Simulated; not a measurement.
# C: a line through a two-coordinate scan, part 2 of 2

How does the energy of C (P6_3/mmc, No. 194; 8 atoms in the cell) vary with amplitude of mode 18 (1194 cm⁻¹), at amplitude of mode 8 (761 cm⁻¹) = 0.000 Å?

DFT PBE, scalar-relativistic, plane waves, PAW.

## (7) Variant: symmetry.detect false, pseudopotentials.source jth, folder left out

A COD entry behind a cell of this session may itself be a prediction, so a difference from it is no test against experiment.

input.yaml reads:

```yaml
crystal:
  lattice:
    - [-2.5116408742, 0.0, 0.0]
    - [0.0, 0.0, -4.1802949113]
    - [0.0, -4.3502896045, 0.0]
  atoms:
    - { symbol: C, position: [0.5095555062, 0.9372685928, 0.1666666667] }
    - { symbol: C, position: [-0.0095555062, 0.9372685928, 0.6666666667] }
    - { symbol: C, position: [0.0095555062, 0.4372685928, 0.3333333333] }
    - { symbol: C, position: [0.4904444938, 0.4372685928, 0.8333333333] }
    - { symbol: C, position: [0.4904444938, 0.5627314072, 0.1666666667] }
    - { symbol: C, position: [0.0095555062, 0.5627314072, 0.6666666667] }
    - { symbol: C, position: [-0.0095555062, 0.0627314072, 0.3333333333] }
    - { symbol: C, position: [0.5095555062, 0.0627314072, 0.8333333333] }
  symmetry: { detect: false }
basis:
  ecutwfc: 520.0
kpoints:
  mp_grid: { grid: [10, 6, 6] }
hamiltonian:
  xc: pbe
  pseudopotentials: { kind: paw, source: jth }
scf:
  occupations: { method: gaussian, width: 0.05 }
output:
  forces: true
  eigenvalues: true
  stress: true
```

Run with:

```console
dft run input.yaml --threads 2 --pin off --max-ram 4096MiB --backend cpu --events-out ev --progress --plain --runs-dir out
```

The program printed (excerpt; [...] marks lines left out):

```text
Warning: basis.ecutwfc = 520 eV is below the records' recommended 780 eV, and the density's cutoff is lower with it unless basis.ecutrho_ratio is high enough to keep the records' density cutoff: compare with a run at a higher cutoff
Warning: <dir> the checks of this C dataset prove no rule for summing its radial tables, as where they were carried onto another mesh than they were made on, and Gregory's rule is taken, under which a leading mesh point left out moves its sums only by what lay on the interval it spanned. [...]
Warning: RAYON_NUM_THREADS=2 ignored (pool sized by the plan → 2); use --threads N
[...]
Pseudopotentials: kind: paw
Pseudopotential: C, paw, valence charge 4, recommended cutoff 780 eV (normal), C.paw
Functional definition: PBE
[...]
Crystal: 8 atoms, lattice volume = 45.675 Å³
Basis set: ecut = 520 eV, 1235 PW (Γ), exchange–correlation on 54×90×96 points (8 copies of the dense FFT grid, shifted against one another)
Bands: 24, of which v1, the nominal top of the filled ones, is band 16 counted from 1 (15 counted from 0)
Symmetry: 1 space group operations
k-points: 184 of 360 (time reversal used)
[...]
SCF iter   1: F=—  HF=-2008.382001 eV  |F-HF|=—  |Δ(HF+E_count)|=         —  Δρ=1.37e-1  dr2=6.23e0  ethr=3.10e-3  ⟨swp⟩=6.2  Hψ=27557  notcnv=0  defer=6
[...]
SCF iter   7: F=-2006.149018 eV  HF=-2006.149018 eV  |F-HF|=8.26e-8  |Δ(HF+E_count)|=   2.83e-7  Δρ=1.13e-5  dr2=9.49e-8  ethr=3.13e-10  ⟨swp⟩=5.0  Hψ=19802  notcnv=0
[...]
SCF converged after 7 iterations
Free energy (F): -2006.149018 eV
[...]
E sigma→0 (E₀):  -2006.149018 eV
Fermi energy:    15.199484 eV
[...]
--- Forces (eV/Å), atoms counted from 1 ---
  atom   1  C      1.51597821     0.09487146     0.06061981
  atom   2  C     -1.51597961     0.09517397     0.06068590
  atom   3  C      1.51593527    -0.09513181     0.06038819
  atom   4  C     -1.51597986    -0.09491488     0.06029756
  atom   5  C     -1.51598802     0.09488806    -0.06061145
  atom   6  C      1.51596069     0.09516007    -0.06069023
  atom   7  C     -1.51595431    -0.09514374    -0.06037964
  atom   8  C      1.51596722    -0.09490007    -0.06030512
[...]
--- Stress (GPa, compression-positive) ---
        0.983983       0.000003      -0.000057
        0.000003       0.473167      -0.000005
       -0.000057      -0.000005      -0.245236
  P = ⅓ Tr σ = 0.4040 GPa (4.040 kbar)
--- Band table (eV; the first three rows and the last of 184) ---
[... band rows left out ...]
[...]
```

Wall time 26 s (2 threads of Arm Neoverse N1, shared host); peak memory 0.53 GiB.

| run | ending | energy change | pressure (GPa) | gap (eV) | force (eV/Å) | cycles | time |
| --- | --- | --- | --- | --- | --- | --- | --- |
| step 6 | converged | - | 0.9 | 3.35 | 1.52 | 6 | 7.4 s |
| variant | converged | not comparable | 0.4 | 3.34 | 1.52 | 7 | 26 s |

Total energies don't compare across a change of potentials; the pressure goes from 0.9 to 0.4 GPa. The cutoff is under what these potentials recommend, as the log warns, so basis error is mixed in. Cost: 7 SCF cycles against 6, 26 s against 7.4 s.

## (8) The run at (0.000 Å, −0.012 Å)

input.yaml reads:

```yaml
crystal:
  lattice:
    - [-2.5116408742, 0.0, 0.0]
    - [0.0, 0.0, -4.1802949113]
    - [0.0, -4.3502896045, 0.0]
  atoms:
    - { symbol: C, position: [0.5047777531, 0.9372685928, 0.1666666667] }
    - { symbol: C, position: [-0.0047777531, 0.9372685928, 0.6666666667] }
    - { symbol: C, position: [0.0047777531, 0.4372685928, 0.3333333333] }
    - { symbol: C, position: [0.4952222469, 0.4372685928, 0.8333333333] }
    - { symbol: C, position: [0.4952222469, 0.5627314072, 0.1666666667] }
    - { symbol: C, position: [0.0047777531, 0.5627314072, 0.6666666667] }
    - { symbol: C, position: [-0.0047777531, 0.0627314072, 0.3333333333] }
    - { symbol: C, position: [0.5047777531, 0.0627314072, 0.8333333333] }
basis:
  ecutwfc: 520.0
kpoints:
  mp_grid: { grid: [10, 6, 6] }
hamiltonian:
  xc: pbe
  pseudopotentials: { kind: paw, paw: { folder: soft_1 } }
scf:
  occupations: { method: gaussian, width: 0.05 }
output:
  forces: true
  stress: true
  eigenvalues: true
```

Run with:

```console
dft run input.yaml --threads 2 --pin off --max-ram 4096MiB --backend cpu --events-out ev --progress --plain --runs-dir out
```

The program printed (excerpt; [...] marks lines left out):

```text
Warning: RAYON_NUM_THREADS=2 ignored (pool sized by the plan → 2); use --threads N
[...]
Pseudopotentials: kind: paw
Pseudopotential: C, paw, valence charge 4, recommended cutoff 420 eV (normal), <dir>
Functional definition: PBE
[...]
Crystal: 8 atoms, lattice volume = 45.675 Å³
Basis set: ecut = 520 eV, 1235 PW (Γ), exchange–correlation on 40×64×72 points (8 copies of the dense FFT grid, shifted against one another)
Bands: 24, of which v1, the nominal top of the filled ones, is band 16 counted from 1 (15 counted from 0)
Symmetry: 8 space group operations
Space group: Pnna (ITA 52), of the structure as read, at distance tolerance 3.6e-5 Å
k-points: 96 of 360
[...]
SCF iter   1: F=—  HF=-2008.440111 eV  |F-HF|=—  |Δ(HF+E_count)|=         —  Δρ=1.37e-1  dr2=6.11e0  ethr=3.10e-3  ⟨swp⟩=5.8  Hψ=10614  notcnv=0  defer=4
[...]
SCF iter   6: F=-2006.239910 eV  HF=-2006.239910 eV  |F-HF|=7.24e-10  |Δ(HF+E_count)|=   2.84e-7  Δρ=2.16e-6  dr2=1.74e-9  ethr=3.13e-10  ⟨swp⟩=11.1  Hψ=11724  notcnv=0
[...]
SCF converged after 6 iterations
Free energy (F): -2006.239910 eV
[...]
E sigma→0 (E₀):  -2006.239910 eV
Fermi energy:    15.214870 eV
[...]
--- Forces (eV/Å), atoms counted from 1 ---
  atom   1  C      0.75612897     0.02356219     0.01440944
  atom   2  C     -0.75612897     0.02356219     0.01440944
  atom   3  C      0.75612897    -0.02356219     0.01440944
  atom   4  C     -0.75612897    -0.02356219     0.01440944
  atom   5  C     -0.75612897     0.02356219    -0.01440944
  atom   6  C      0.75612897     0.02356219    -0.01440944
  atom   7  C     -0.75612897    -0.02356219    -0.01440944
  atom   8  C      0.75612897    -0.02356219    -0.01440944
[...]
--- Stress (GPa, compression-positive) ---
        0.355899       0.000000       0.000000
        0.000000       0.228905       0.000000
        0.000000       0.000000       0.059809
  P = ⅓ Tr σ = 0.2149 GPa (2.149 kbar)
--- Band table (eV; the first three rows and the last of 96) ---
[... band rows left out ...]
[...]
```

It took 7.2 s on 2 threads of Arm Neoverse N1, shared host; peak memory 0.37 GiB.

That is 0.036 eV from the zero.

## (9) Variant: xc rpbe, chi_scale 0.3, ecutwfc left out

input.yaml: that of step 8 with these lines changed.

```diff
@@ -14,4 +14,2 @@
     - { symbol: C, position: [0.5047777531, 0.0627314072, 0.8333333333] }
-basis:
-  ecutwfc: 520.0
 kpoints:
@@ -19,3 +17,3 @@
 hamiltonian:
-  xc: pbe
+  xc: rpbe
   pseudopotentials: { kind: paw, paw: { folder: soft_1 } }
@@ -23,5 +21,6 @@
   occupations: { method: gaussian, width: 0.05 }
+  initial_density: { chi_scale: 0.3 }
 output:
   forces: true
+  eigenvalues: true
   stress: true
-  eigenvalues: true
```

Run with:

```console
dft run input.yaml --threads 2 --pin off --max-ram 4096MiB --backend cpu --events-out ev --progress --plain --runs-dir out
```

The program printed (excerpt; [...] marks lines left out):

```text
Warning: RAYON_NUM_THREADS=2 ignored (pool sized by the plan → 2); use --threads N
[...]
Pseudopotentials: kind: paw
Pseudopotential: C, paw, valence charge 4, recommended cutoff 420 eV (normal), <dir>
Functional definition: RPBE
[...]
Crystal: 8 atoms, lattice volume = 45.675 Å³
Basis set: ecut = 420 eV, 875 PW (Γ), exchange–correlation on 36×60×60 points (8 copies of the dense FFT grid, shifted against one another)
Bands: 24, of which v1, the nominal top of the filled ones, is band 16 counted from 1 (15 counted from 0)
Symmetry: 8 space group operations
Space group: Pnna (ITA 52), of the structure as read, at distance tolerance 3.6e-5 Å
k-points: 96 of 360
[...]
SCF iter   1: F=—  HF=-2018.039387 eV  |F-HF|=—  |Δ(HF+E_count)|=         —  Δρ=1.36e-1  dr2=5.91e0  ethr=3.10e-3  ⟨swp⟩=5.7  Hψ=10430  notcnv=0  defer=4
[...]
SCF iter   6: F=-2016.147182 eV  HF=-2016.147182 eV  |F-HF|=9.67e-10  |Δ(HF+E_count)|=   1.06e-6  Δρ=3.69e-6  dr2=5.34e-9  ethr=3.13e-10  ⟨swp⟩=11.0  Hψ=11785  notcnv=0
[...]
SCF converged after 6 iterations
Free energy (F): -2016.147182 eV
[...]
E sigma→0 (E₀):  -2016.147182 eV
Fermi energy:    15.367182 eV
[...]
--- Forces (eV/Å), atoms counted from 1 ---
  atom   1  C      0.76485384     0.02381788     0.02074304
  atom   2  C     -0.76485384     0.02381788     0.02074304
  atom   3  C      0.76485384    -0.02381788     0.02074304
  atom   4  C     -0.76485384    -0.02381788     0.02074304
  atom   5  C     -0.76485384     0.02381788    -0.02074304
  atom   6  C      0.76485384     0.02381788    -0.02074304
  atom   7  C     -0.76485384    -0.02381788    -0.02074304
  atom   8  C      0.76485384    -0.02381788    -0.02074304
[...]
--- Stress (GPa, compression-positive) ---
        6.523591       0.000000       0.000000
        0.000000       6.396580       0.000000
        0.000000       0.000000       5.946948
  P = ⅓ Tr σ = 6.2890 GPa (62.890 kbar)
--- Band table (eV; the first three rows and the last of 96) ---
[... band rows left out ...]
[...]
```

Wall time 5.5 s (2 threads of Arm Neoverse N1, shared host); peak memory 0.32 GiB.

| run | ending | energy change | pressure (GPa) | gap (eV) | force (eV/Å) | cycles | time |
| --- | --- | --- | --- | --- | --- | --- | --- |
| step 8 | converged | - | 0.2 | 3.40 | 0.76 | 6 | 7.2 s |
| variant | converged | not comparable | 6.3 | 3.45 | 0.77 | 6 | 5.5 s |

A change of functional puts the total energy on another scale; the pressure goes from 0.2 to 6.3 GPa and the gap on the mesh goes from 3.40 to 3.45 eV. The cutoff changed too.

## (10) Results

This closing draws on all 2 parts.

| amplitude of mode 18 (1194 cm⁻¹), largest displacement (Å) | step | energy (eV) | slope (eV per Å) | pressure (GPa) | band gap on the k-mesh (eV) | largest force on an atom (eV/Å) |
| --- | --- | --- | --- | --- | --- | --- |
| −0.060 | 3 | 0.91 | −30 | 5.59 | 3.04 | 3.84 |
| −0.048 | 4 | 0.58 | −24 | 3.57 | 3.17 | 3.06 |
| −0.036 | 5 | 0.33 | −18 | 2.00 | 3.27 | 2.28 |
| −0.024 | 6 | 0.15 | −12 | 0.88 | 3.35 | 1.52 |
| −0.012 | 8 | 0.036 | −6 | 0.21 | 3.40 | 0.76 |
| 0.000 | – | 0.00 | 0 | −0.01 | 3.42 | 0.00 |
| 0.012 | – | 0.036 | 6 | 0.21 | 3.40 | 0.76 |
| 0.024 | – | 0.15 | 12 | 0.88 | 3.35 | 1.52 |
| 0.036 | – | 0.33 | 18 | 2.00 | 3.27 | 2.28 |
| 0.048 | – | 0.58 | 24 | 3.57 | 3.17 | 3.06 |
| 0.060 | – | 0.91 | 30 | 5.59 | 3.04 | 3.84 |

Energies count from the relaxed high-symmetry cell. Rows without a step come from runs not printed here or follow by symmetry. Slopes come from the forces (and the stress, where the cell changes), not from differences of energies.

| run | outcome |
| --- | --- |
| step 7, run with symmetry.detect false, pseudopotentials.source jth, folder left out (against step 6) | converged; the pressure goes from 0.9 to 0.4 GPa |
| step 9, run with xc rpbe, chi_scale 0.3, ecutwfc left out (against step 8) | converged; the pressure goes from 0.2 to 6.3 GPa; the gap on the mesh goes from 3.40 to 3.45 eV |

Of the points computed the energy is lowest at 0.000 Å, 0.00 eV from the zero. Energies and slopes round the minimum, fitted together, put the minimum at 0.0000 Å, with a curvature of about 500 eV per Å². The highest point computed, at −0.060 Å, lies 0.91 eV above the lowest. This is one cut through a surface in two coordinates; it holds the lowest point sampled, which need not be a minimum. A rigid map gives upper bounds: relaxing the other coordinates can only lower a point.

These are semilocal Kohn-Sham gaps, which aren't the measured quantity. Such gaps usually fall short of the measured ones.
